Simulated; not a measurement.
# C4H4F4: a spread of methods and bases, part 2 of 2

Gaussian basis; the settings change from run to run. Earlier steps stand in the parts before.

**8. HSE06/6-31G***

This run has a grid of angular degree 47.

in.yaml reads:

```yaml
crystal:
  periodic: [false, false, false]
  atoms:
    - {symbol: F, position_ang: [-0.356797, -0.396021, -1.875388]}
    - {symbol: C, position_ang: [-0.970004, -1.108932, -0.869136]}
    - {symbol: C, position_ang: [-0.581022, -0.683740, 0.498873]}
    - {symbol: C, position_ang: [0.252562, 0.262896, 0.896714]}
    - {symbol: F, position_ang: [0.437750, 0.457692, 2.207374]}
    - {symbol: C, position_ang: [1.073352, 1.213001, 0.083040]}
    - {symbol: F, position_ang: [0.732753, 2.487243, 0.400625]}
    - {symbol: F, position_ang: [2.383377, 1.060234, 0.399765]}
    - {symbol: H, position_ang: [-2.053094, -0.998296, -0.996321]}
    - {symbol: H, position_ang: [-0.720846, -2.166710, -1.012290]}
    - {symbol: H, position_ang: [-1.068222, -1.250299, 1.288416]}
    - {symbol: H, position_ang: [0.946990, 1.067733, -0.987571]}
basis:
  gaussian: {orbitals: "6-31G*", final_grid: {core_spheres: 20, valence_spheres: 16, degree: 47}}
hamiltonian: {xc: {name: HSE06}}
output: {forces: true}
```

The run is started by

```bash
dft run in.yaml --threads 4 --pin off --events-out ev --progress --plain --max-ram 11315MiB
```

Output:

```text
Functional definition: HSE06
  name "HSE06"
  cite "Heyd, Scuseria & Ernzerhof, J. Chem. Phys. 118, 8207 (2003) doi:10.1063/1.1564060"
  cite "Krukau, Vydrov, Izmaylov & Scuseria, J. Chem. Phys. 125, 224106 (2006) doi:10.1063/1.2404663"
  cite "Heyd & Scuseria, J. Chem. Phys. 120, 7274 (2004) doi:10.1063/1.1668634"
  cite "Ernzerhof & Perdew, J. Chem. Phys. 109, 3313 (1998) doi:10.1063/1.476928"
  cite "Perdew, Burke & Ernzerhof, Phys. Rev. Lett. 77, 3865 (1996) doi:10.1103/PhysRevLett.77.3865"
  parent pbe
  parameter a = 0.25
  parameter omega = 0.11/bohr
  # The whole range is PBE's own exchange, as in plane waves. The composition of these papers is wPBEh.
  exchange = pbe_x - a*pbe_x_sr(omega) + a*exact_x_sr(omega)
  correlation = pbe_c
1210 factors; integrals over basis functions are off by at most 1.3e-3 eV
115 factors; integrals over basis functions are off by at most 2.0e-7 eV
mean field evaluation 1: about -15059.6922 eV, gradient 4.2e1 eV
mean field evaluation 2: about -15058.5415 eV, gradient 4.7e1 eV
mean field evaluation 4: about -15062.8975 eV, gradient 2.7e0 eV
mean field evaluation 8: about -15063.2799 eV, gradient 2.1e-1 eV
mean field evaluation 16: about -15063.2800 eV, gradient 1.8e-4 eV
mean field -15063.28004008 eV, -553.5653312149 hartree, gradient 1.2e-5 eV, S^2 0.000000; 0 other end points of the search recorded, 0 dependent functions left out
the calculation of the forces begins
reference -15063.28006125 eV, -553.5653319931 hartree; 32, 32 occupied and 96, 96 virtual orbitals, 1210 factors
Total energy: -15063.28006125 eV, -553.5653319931 hartree
Atom 0 at    -0.356797    -0.396021    -1.875388 Å, force     0.080509     0.093070    -0.045954 eV/Å
Atom 1 at    -0.970004    -1.108932    -0.869136 Å, force     0.005125     0.007096    -0.152035 eV/Å
Atom 2 at    -0.581022    -0.683740     0.498873 Å, force    -0.197457    -0.226547     0.009601 eV/Å
Atom 3 at     0.252562     0.262896     0.896714 Å, force     0.216654     0.246577     0.014301 eV/Å
Atom 4 at     0.437750     0.457692     2.207374 Å, force     0.053084     0.059534     0.135946 eV/Å
Atom 5 at     1.073352     1.213001     0.083040 Å, force     0.031241     0.042159    -0.137382 eV/Å
Atom 6 at     0.732753     2.487243     0.400625 Å, force    -0.084466     0.063435     0.068526 eV/Å
Atom 7 at     2.383377     1.060234     0.399765 Å, force     0.076398    -0.077447     0.068830 eV/Å
Atom 8 at    -2.053094    -0.998296    -0.996321 Å, force    -0.094933    -0.032147     0.011893 eV/Å
Atom 9 at    -0.720846    -2.166710    -1.012290 Å, force    -0.018872    -0.098799     0.011255 eV/Å
Atom 10 at    -1.068222    -1.250299     1.288416 Å, force    -0.031639    -0.036361     0.052094 eV/Å
Atom 11 at     0.946990     1.067733    -0.987571 Å, force    -0.035644    -0.040570    -0.037074 eV/Å
Dipole moment:    -0.458540    -0.526153    -0.168730 e Å
```

Run time: 3 s. Hardware: 4 threads of Arm Neoverse V2, shared host; peak memory 0.29 GiB.

Largest force 0.329 eV/Å, dipole 3.45 D.

**9. r2SCAN/def2-mTZVP**

This run has D4 dispersion, high accuracy.

Edit in.yaml of step 8 so:

```diff
@@ -16,4 +16,4 @@
 basis:
-  gaussian: {orbitals: "6-31G*", final_grid: {core_spheres: 20, valence_spheres: 16, degree: 47}}
-hamiltonian: {xc: {name: HSE06}}
-output: {forces: true}
+  gaussian: {orbitals: def2-mTZVP}
+hamiltonian: {xc: {name: r2SCAN}, dispersion: d4}
+accuracy: high
```

Launched as before.

Output:

```text
Functional definition: r2SCAN
  name "r2SCAN"
  cite "Furness, Kaplan, Ning, Perdew & Sun, J. Phys. Chem. Lett. 11, 8208 (2020) doi:10.1021/acs.jpclett.0c02405"
  cite "Furness, Kaplan, Ning, Perdew & Sun, J. Phys. Chem. Lett. 11, 9248 (2020) doi:10.1021/acs.jpclett.0c03077"
  parent r2scan
  parameter k0 = 0.174
  parameter k1 = 0.065
  parameter a1 = 4.9479
  exchange = r2scan_x(k0 = k0, k1 = k1, a1 = a1)
  correlation = r2scan_c
3436 factors; integrals over basis functions are off by at most 1.7e-8 eV
mean field evaluation 1: about -15072.0047 eV, gradient 5.7e1 eV
mean field evaluation 2: about -15068.2605 eV, gradient 6.6e1 eV
mean field evaluation 4: about -15078.4050 eV, gradient 4.4e0 eV
mean field evaluation 8: about -15078.4490 eV, gradient 6.5e-1 eV
mean field evaluation 16: about -15078.4497 eV, gradient 9.5e-5 eV
mean field -15078.44968754 eV, -554.1228054768 hartree, gradient 1.9e-8 eV, S^2 0.000000; 0 other end points of the search recorded, 0 dependent functions left out
reference -15078.44968834 eV, -554.1228055061 hartree; 32, 32 occupied and 132, 132 virtual orbitals, 3436 factors
Total energy: -15078.51164723 eV, -554.1250824535 hartree
```

Wall time 10 s (4 threads of Arm Neoverse V2, shared host); peak memory 0.76 GiB.

**10. rPW86-PBE/cc-pVDZ**

Options: density fitting with cc-pVTZ-jkfit, D3(BJ) dispersion, relativity set to scalar.

Edit in.yaml of step 9 so:

```diff
@@ -16,4 +16,3 @@
 basis:
-  gaussian: {orbitals: def2-mTZVP}
-hamiltonian: {xc: {name: r2SCAN}, dispersion: d4}
-accuracy: high
+  gaussian: {orbitals: cc-pVDZ, fitting: {mean_field: cc-pVTZ-jkfit}}
+hamiltonian: {xc: {name: rPW86-PBE}, dispersion: d3bj, pseudopotentials: {relativity: scalar}}
```

Launched as before.

Output:

```text
Functional definition: rPW86-PBE
  name "rPW86-PBE"
  cite "Murray, Lee & Langreth, J. Chem. Theory Comput. 5, 2754 (2009) doi:10.1021/ct900365q"
  cite "Perdew, Burke & Ernzerhof, Phys. Rev. Lett. 77, 3865 (1996) doi:10.1103/PhysRevLett.77.3865"
  parent pbe
  exchange = rpw86_x
  correlation = pbe_c
752 factors; integrals over basis functions are off by at most 1.6e-1 eV
mean field evaluation 1: about -15110.2522 eV, gradient 5.4e1 eV
mean field evaluation 2: about -15103.3625 eV, gradient 7.3e1 eV
mean field evaluation 4: about -15116.7976 eV, gradient 4.4e0 eV
mean field evaluation 8: about -15116.8407 eV, gradient 1.9e-1 eV
mean field evaluation 16: about -15116.8407 eV, gradient 3.7e-5 eV
mean field -15116.84073673 eV, -555.5336505121 hartree, gradient 3.7e-5 eV, S^2 0.000000; 0 other end points of the search recorded, 0 dependent functions left out
reference -15116.84081879 eV, -555.5336535279 hartree; 32, 32 occupied and 100, 100 virtual orbitals, 752 factors
Total energy: -15117.07290840 eV, -555.5421826637 hartree
Relativity: scalar
```

Run time: 2.4 s. Hardware: 4 threads of Arm Neoverse V2, shared host.

**11. The runs in one table**

```csv
level,charge,multiplicity,geometry,functions,energy (eV),time
B97/aug-pcseg-2,0,1,"relaxed, point charge",460,-15081.177,27 s
RPBE/pcseg-2,0,3,relaxed,296,-15080.416,8.5 s
B97/cc-pVDZ,0,1,scaled,132,-15074.142,17 s
RPA/def2-SVPD,0,1,relaxed,204,-15036.189,18 s
rPW86-PBE/ANO-RCC-VTZP,0,1,"relaxed, point charge",296,-15124.983,7 s
LC-wPBE/def2-mTZVP,0,1,shaken,164,-15065.822,1.5 s
HSE06/6-31G*,0,1,relaxed,128,-15063.280,3 s
r2SCAN/def2-mTZVP,0,1,relaxed,164,-15078.512,10 s
rPW86-PBE/cc-pVDZ,0,1,relaxed,132,-15117.073,2.4 s
```

**12. Outcome**

The summary covers parts 1 to 2.

| quantity | value |
| --- | --- |
| runs | 9 |
| quickest | LC-wPBE/def2-mTZVP, 1.5 s |
| slowest | B97/aug-pcseg-2, 27 s |
| spread of total energies, same state and geometry | 80.9 eV |

Run time spans a factor of 18, from LC-wPBE/def2-mTZVP to B97/aug-pcseg-2. The jobs differ in tasks and options as well as level. Total energies at one charge and spin differ by 81 eV between levels, so only differences within one level mean anything. At the PBE0-D4/def2-TZVP geometry and in the same state, runs without warnings or point charges leave forces up to 0.33 eV/Å (HSE06/6-31G*), against 33.3 eV/Å where the atoms were moved.
